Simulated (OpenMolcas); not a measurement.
**W⁵⁺ among point charges: CASSCF and CASPT2 levels and susceptibility**

Aim: the splitting of the states of W⁵⁺ in the field of 8 point charges, its lowest levels with spin-orbit coupling and its magnetic susceptibility.

Program: OpenMolcas 26.06. Level of theory: state-averaged CASSCF and CASPT2, spin-orbit coupling by RASSI with atomic mean-field integrals. These are calculated values, not measurements, unless marked.

**1. Starting point**

| Quantity | Value |
| --- | --- |
| Species | W⁵⁺ (tungsten, Z = 74, 69 electrons) |
| Basis | ANO-RCC-VDZP [7s6p4d2f1g], 68 functions |
| Scalar Hamiltonian | DKH2, point nucleus |
| Inactive shells | 1s 2s 2p 3s 3p 3d 4s 4p 4d 4f 5s 5p |
| Active space | 1 electron in 5 orbitals (5d) |
| Some configurations of this space | 5d |
| Orbitals | optimised for each spin and parity, averaged over all roots |

Outer shells as boxes (Hund's rule):

5d
```
5d [↑ ][  ][  ][  ][  ]
```

The ion sits among 8 point charges of -1.2 e arranged as a cube (Oh), 2.24 Å from the ion.

Each step is its own input file, run in one work folder so that later steps find the files of earlier ones. Only the result sections of each output are shown. Labels, J, g values, rates, χT and fits are worked out afterwards by a script from the matrices that RASSI stores. The input lists half of the charges; inversion (Group=XYZ) makes the rest.

**2. Basis and integrals**

Input file a.inp:

```
&GATEWAY
Coord
1

W 0.0 0.0 0.0
Basis=ANO-RCC-VDZP
Group=XYZ
NoMove
AngMom=0.0 0.0 0.0
AMFI
XField
4 Angstrom 0
1.293265 1.293265 1.293265 -1.200000
1.293265 1.293265 -1.293265 -1.200000
1.293265 -1.293265 1.293265 -1.200000
1.293265 -1.293265 -1.293265 -1.200000
&SEWARD
```

Command:

```sh
$ OMP_NUM_THREADS=1 MOLCAS_MEM=1689 MOLCAS_PROJECT=a pymolcas a.inp > a.log
```

The log of the run:

```text
Basis set label: W.ANO-RCC...7S6P4D2F1G.

      Electronic valence basis set:
      ------------------
      Associated Effective Charge  74.000000 au
      Associated Actual Charge     74.000000 au
      Nuclear Model: Point charge

      Shell  nPrim  nBasis  Cartesian Spherical Contaminant
         s      24       7        X
         p      21       6        X
         d      15       4                 X
         f      11       2                 X
         g       4       1                 X
                  Relativistic Douglas-Kroll-Hess integrals:
                    - DKH order of Hamiltonian: 2
                    - DKH order of Properties : 0
                  Atomic mean-field integrals
```

**3. Reference wave functions, doublets of even parity, 5 roots**

Input file a.inp:

```
&RASSCF
FileOrb=start.orb
Symmetry=1
Spin=2
nActEl=1 0 0
Inactive=15 19
Ras2=5 0
CIRoot=5 5 1
SDav=5
CIMx=300
Iter=120 100
PrWF=0.3
OrbListing=Nothing
MaxOrb=0
>>> COPY $Project.JobIph JOB001
```

start.orb holds the contracted functions of the basis, ordered by shell, or the orbitals of the step before.

The log of the run:

```text
Wave function specifications:
      -----------------------------

      Number of closed shell electrons          68
      Number of electrons in active shells       1
      Max number of holes in RAS1 space          0
      Max nr of electrons in RAS3 space          0
      Number of inactive orbitals               34
      Number of active orbitals                  5
      Number of secondary orbitals              29
      Spin quantum number                      0.5
      State symmetry                             1
Orbital specifications:
      -----------------------

      Symmetry species                           1   2
                                                ag  au
      Frozen orbitals                            0   0
      Inactive orbitals                         15  19
      Active orbitals                            5   0
      RAS1 orbitals                              0   0
      RAS2 orbitals                              5   0
      RAS3 orbitals                              0   0
      Secondary orbitals                        16  13
      Deleted orbitals                           0   0
      Number of basis functions                 36  32
      Number of CSFs                             5
      Number of root(s) required                 5
      Iter CI   SX   CI       RASSCF       Energy    max ROT     max BLB   max BLB  Level Ln srch  Step   QN
          iter iter root      energy       change     param      element    value   shift minimum  type update
 Nr of preliminary CI iterations:   1
      Total energies have been shifted. Add               -16000.00 au
        1   1    5    0  -133.61951413    0.00E+00   2.76E-01*  19  25 2 -3.05E-01*  0.16   0.00    SX    NO
        2   1    5    0  -133.77894656   -1.59E-01* -2.15E-02   13  29 2 -2.20E-01*  0.20   0.00    SX    NO
        3   1    5    0  -133.79058147   -1.16E-02*  2.45E-02   11  27 2  1.62E-01*  0.16   0.00    SX    NO
        4   1    5    0  -133.79606576   -5.48E-03*  1.77E-02   13  29 2 -1.24E-01*  0.20   0.00    SX    NO
        5   1    4    0  -133.79929822   -3.23E-03*  7.38E-03   11  27 2  9.78E-02*  0.17   0.56    LS   YES
        6   1    4    0  -133.80426033   -4.96E-03*  2.61E-04   11  27 2  4.26E-03*  0.18   1.04    QN   YES
        7   1    3    0  -133.80426970   -9.37E-06* -6.57E-06   17  23 2  6.20E-05   0.18   1.00    QN   YES
        8   1    3    0  -133.80426970   -2.37E-09  -1.02E-06   17  23 2  7.74E-06   0.18   1.14    QN   YES
      Convergence after  8 iterations
        9   1    3    0  -133.80426970   -6.00E-11  -1.02E-06   11  27 2  2.03E-07   0.18   1.14    QN   YES
      Natural orbitals and occupation numbers for root  1
      sym 1:  -0.000000   0.000000  -0.000000  -0.000000   1.000000
      Natural orbitals and occupation numbers for root  2
      sym 1:   0.000000   0.000000   1.000000   0.000000   0.000000
      Natural orbitals and occupation numbers for root  3
      sym 1:   1.000000   0.000000   0.000000   0.000000   0.000000
::    RASSCF root number  1 Total energy: -16133.81586255
::    RASSCF root number  2 Total energy: -16133.81586255
::    RASSCF root number  3 Total energy: -16133.79654114
::    RASSCF root number  4 Total energy: -16133.79654114
::    RASSCF root number  5 Total energy: -16133.79654114
```

**4. State interaction with spin-orbit coupling**

Input file a.inp:

```
&RASSI
NrOfJobIphs=1 5
1 2 3 4 5
IphNames
JOB001
EJob
SpinOrbit
DIPRint=1.0
SOCoupling=1000.0
Subsets=2
Property=9
'ANGMOM' 1 'ANGMOM' 2 'ANGMOM' 3 'MLTPL  1' 1 'MLTPL  1' 2 'MLTPL  1' 3
'AMFI' 1 'AMFI' 2 'AMFI' 3
SOProperty=3
'ANGMOM' 1 'ANGMOM' 2 'ANGMOM' 3
```

Command:

```sh
$ OMP_NUM_THREADS=1 MOLCAS_MEM=1689 MOLCAS_PROJECT=a pymolcas a.inp > a.log
```

The log of the run:

```text
SPIN-FREE ENERGIES:
  (Shifted by EMIN (a.u.) =     -16133.8158625453)

 SF State       Relative EMIN(au)   Rel lowest level(eV)    D:o, cm**(-1)      L_eff

     1             0.0000000000        0.0000000000              0.0000         2.0
     2             0.0000000000        0.0000000000              0.0000         2.0
     3             0.0193214038        0.5257621807           4240.5580         2.0
     4             0.0193214038        0.5257621807           4240.5580         2.0
     5             0.0193214038        0.5257621807           4240.5580         2.0
     Dipole printing threshold changed to   1.00000000E+00
Eigenvalues of complex Hamiltonian:
   -----------------------------------
  (Shifted by EMIN (a.u.) =     -16133.8158625453)

 SO State       Relative EMIN(au)   Rel lowest level(eV)    D:o, cm**(-1)     J-value

     1            -0.0180266106        0.0000000000              0.0000         1.2
     2            -0.0180266106        0.0000000000              0.0000         1.2
     3            -0.0180266106        0.0000000001              0.0000         1.2
     4            -0.0180266106        0.0000000001              0.0000         1.2
     5             0.0279732908        1.2517210853          10095.8114         2.0
     6             0.0279732908        1.2517210853          10095.8114         2.0
     7             0.0279732908        1.2517210852          10095.8114         1.8
     8             0.0279732908        1.2517210852          10095.8114         1.9
     9             0.0380708510        1.5264896949          12311.9697         2.0
    10             0.0380708510        1.5264896949          12311.9697         2.0
Weights of the five most important spin-orbit-free states for each spin-orbit state.

 SO State  Total energy (au)           Spin-free states, spin, and weights
 -------------------------------------------------------------------------------------------------------
    1        -0.018027       2 0.5  0.3391    1 0.5  0.2690    5 0.5  0.1456    3 0.5  0.1270    4 0.5  0.1192
    2        -0.018027       2 0.5  0.3526    1 0.5  0.2555    5 0.5  0.1516    4 0.5  0.1238    3 0.5  0.1165
    3        -0.018027       1 0.5  0.3390    2 0.5  0.2691    4 0.5  0.1388    3 0.5  0.1374    5 0.5  0.1157
    4        -0.018027       1 0.5  0.3527    2 0.5  0.2554    3 0.5  0.1416    4 0.5  0.1407    5 0.5  0.1096
    5         0.027973       5 0.5  0.2673    2 0.5  0.2584    4 0.5  0.1748    3 0.5  0.1661    1 0.5  0.1334
    6         0.027973       5 0.5  0.2200    2 0.5  0.2128    3 0.5  0.2015    4 0.5  0.1866    1 0.5  0.1790
    7         0.027973       1 0.5  0.2584    4 0.5  0.2376    3 0.5  0.2321    5 0.5  0.1384    2 0.5  0.1335
    8         0.027973       1 0.5  0.2129    4 0.5  0.2118    3 0.5  0.2111    5 0.5  0.1851    2 0.5  0.1790
    9         0.038071       5 0.5  0.3333    3 0.5  0.3333    4 0.5  0.3333    2 0.5  0.0000    1 0.5  0.0000
   10         0.038071       5 0.5  0.3333    3 0.5  0.3333    4 0.5  0.3333    2 0.5  0.0000    1 0.5  0.0000
 -------------------------------------------------------------------------------------------------------
```

These steps took 1.6 s in all on 1 thread of Arm Neoverse V2, shared host.

States without spin-orbit coupling:

| state | degeneracy | E (cm-1) | free-ion L (%) |
| --- | --- | --- | --- |
| 2E | 2 | 0 | D (100) |
| 2T2 | 3 | 4241 | D (100) |

With spin-orbit coupling:

```json
{"E (cm-1)": "0.0", "Degeneracy": "4", "Label": "Γ8", "2S+1": "2", "g": ""}
{"E (cm-1)": "10096", "Degeneracy": "4", "Label": "Γ8", "2S+1": "2", "g": ""}
{"E (cm-1)": "12312", "Degeneracy": "2", "Label": "Γ7", "2S+1": "2", "g": "2.00 2.00 2.00"}
```

Principal g values are given for doublets only; a zero marks a field direction without first-order Zeeman splitting.

Powder χT (cm³ K/mol): 0.25 at 2 K, 0.25 at 5 K, 0.25 at 10 K, 0.25 at 20 K, 0.25 at 50 K, 0.25 at 100 K, 0.25 at 150 K, 0.26 at 200 K, 0.26 at 250 K, 0.26 at 300 K.

A ligand-field fit to the states below 45000 cm-1 gives 10Dq = -4241 cm-1, the gap between the two states.

**5. CASPT2: IPEA 0.25, imaginary shift 0.1 (closed shells correlated: 4f 5s 5p)**

Input file a.inp:

```
>>> COPY JOB001 $Project.JobIph
&CASPT2
Multistate=5 1 2 3 4 5
NoMult
Frozen=14 9
IPEA=0.25
Imaginary=0.1
MaxIter=60
WThr=0.0 0.3 0.05
PrWF=0.5
NoMix
```

Command:

```sh
$ OMP_NUM_THREADS=1 MOLCAS_MEM=1689 MOLCAS_PROJECT=a pymolcas a.inp > a.log
```

The log of the run:

```text
Orbital specifications:
      -----------------------

      Symmetry species                           1   2
                                                ag  au
      Frozen orbitals                           14   9
      Inactive orbitals                          1  10
      Active orbitals                            5   0
      Secondary orbitals                        16  13
      Deleted orbitals                           0   0
      Number of basis functions                 36  32
Type of calculation                        SS-CASPT2
      Fock operator                              state-specific
      IPEA shift                                 0.25
      Real shift                                 0.00
      Imaginary shift                            0.10
      The input orbitals will be transformed to quasi-canonical
Reference energy:      -16133.8158625453
      E2 (Non-variational):      -0.7250278001
      Shift correction:          -0.0000967535
      E2 (Variational):          -0.7251245536
      Total energy:          -16134.5409870989
      Residual norm:              0.0000000849
      Reference weight:           0.93151
      Contributions to the CASPT2 correlation energy
      Active & Virtual Only:          0.0000000000
      One Inactive Excited:          -0.0431539807
      Two Inactive Excited:          -0.6818738194
Reference energy:      -16133.8158625452
      E2 (Non-variational):      -0.7249972723
      Shift correction:          -0.0000966985
      E2 (Variational):          -0.7250939708
      Total energy:          -16134.5409565160
      Residual norm:              0.0000000841
      Reference weight:           0.93152
      Contributions to the CASPT2 correlation energy
      Active & Virtual Only:          0.0000000000
      One Inactive Excited:          -0.0431224159
      Two Inactive Excited:          -0.6818748564
::    CASPT2 Root  1     Total energy: -16134.54098710
::    CASPT2 Root  2     Total energy: -16134.54095652
::    CASPT2 Root  3     Total energy: -16134.52203161
::    CASPT2 Root  4     Total energy: -16134.52203486
::    CASPT2 Root  5     Total energy: -16134.52166121
```

This run took 0.82 s in all on 1 thread of Arm Neoverse V2, shared host.

SS-CASPT2: lowest energy less the reference's lowest, -0.7251 hartree; reference weights 0.931 to 0.932.

States without spin-orbit coupling:

| state | degeneracy | E (cm-1) | free-ion L (%) |
| --- | --- | --- | --- |
| 2E | 2 | 0 | D (100) |
| 2T2 | 3 | 4184 | D (100) |

With spin-orbit coupling:

```csv
E (cm-1),Degeneracy,Label,2S+1,g
0,4,Γ8,2,
10080,4,Γ8,2,
12280,2,Γ7,2,2.00 2.00 2.00
```

Powder χT (cm³ K/mol): 0.25 at 2 K, 0.25 at 5 K, 0.25 at 10 K, 0.25 at 20 K, 0.25 at 50 K, 0.25 at 100 K, 0.26 at 150 K, 0.26 at 200 K, 0.26 at 250 K, 0.26 at 300 K.

A ligand-field fit to the states below 45000 cm-1 gives 10Dq = -4184 cm-1, the gap between the two states.

**6. The methods side by side**

A. CASSCF
B. SS-CASPT2, IPEA 0.25, imaginary shift 0.1 (closed shells correlated: 4f 5s 5p)

| method | ground state | first state of that spin (cm-1) | first gap with spin-orbit (cm-1) | χT at 300 K |
| --- | --- | --- | --- | --- |
| A | 2E | 2T2 4241 | 10095.8 | 0.26 |
| B | 2E | 2T2 4184 | 10083.7 | 0.26 |

**7. What came out**

| quantity | value |
| --- | --- |
| method | SS-CASPT2, IPEA 0.25, imaginary shift 0.1 (closed shells correlated: 4f 5s 5p) |
| spin-free ground state | 2E, 2-fold in its orbital part |
| first state of the same spin within the active space | 2T2 at 4180 cm⁻¹ |
| lowest level | 4-fold Γ8 |
| next level | 10083.7 cm⁻¹ |
| χT at 300 K | 0.26 cm³ K/mol |
| effective moment at 300 K | 1.44 μB |

Cost by method:

| method | time of its own steps | time with the reference |
| --- | --- | --- |
| A. CASSCF | 1.6 s | 1.6 s |
| B. SS-CASPT2, IPEA 0.25, imaginary shift 0.1, +4f 5s 5p | 0.82 s | 2.4 s |

Times are of one thread on a shared host.

**Reading.** The spin-free ground state (2E) comes to 100 % from free-ion D terms and keeps the highest spin of the shell. χT at 300 K is 0.26, against 0.38 cm³ K/mol for the spin alone, so orbital moment lowers it. A ligand-field fit to the states below 45000 cm-1 gives 10Dq = -4184 cm-1, the gap between the two states. CASPT2 does not keep the components of a term degenerate, and the means are used. An orbital doublet at a regular site is open to a Jahn-Teller distortion, which this geometry leaves out. Point charges carry no covalency, so the field is a model and not that of real ligands.
